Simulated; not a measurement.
Here is a calculation.

The input input.yaml:

```yaml
crystal:
  lattice:
    - [1.5432317603, 0.8909852722, 5.0075023923]
    - [-1.5432317603, 0.8909852722, 5.0075023923]
    - [0.0, -1.7819705444, 5.0075023923]
  atoms:
    - { symbol: Nb, position: [0.0, 0.0, 0.0] }
    - { symbol: V, position: [0.5, 0.5, 0.5], spin: 1.5 }
    - { symbol: C, position: [0.244425, 0.244425, 0.244425] }
    - { symbol: C, position: [0.755575, 0.755575, 0.755575] }
hamiltonian:
  xc: pbesol
  pseudopotentials: { kind: paw }
magnetization:
  spin_polarized: true
  initial_magnetization: 1.5
  spin_locking: { lock_magnetization: hard }
kpoints:
  mp_grid: { grid: [8, 8, 8] }
scf:
  occupations: { method: fermi_dirac, width: 0.05 }
  lower_state_search: "off"
output:
  forces: true
  stress: true
  eigenvalues: true
```

Potentials or basis: built-in PAW.

Launch:

```bash
$ dft run input.yaml --threads 2 --pin off --max-ram 5632MiB --backend cpu --events-out ev --progress --plain --runs-dir out
```

**Question.** Estimate the largest force.

**Answer.** 0.337 eV/Å.

**Question.** Estimate the pressure.

**Answer.** -8.5 GPa.

Stress tensor (GPa, compression positive):
```
-7.84  0.00  0.00
 0.00 -7.84  0.00
 0.00  0.00 -9.94
```

Caveat: the total moment is fixed, so each spin has its own Fermi level; the PAW data sets come from PBE, with cores solved anew for the run's functional, which leaves a small shift of forces and pressure; the thresholds are loose for stress.

The PBEsol single point behind this (4 atoms in its input) took 5.2 s on 2 threads of Arm Neoverse V2, with a peak memory of 0.39 GiB. The host was shared with other jobs. The program was a development build.
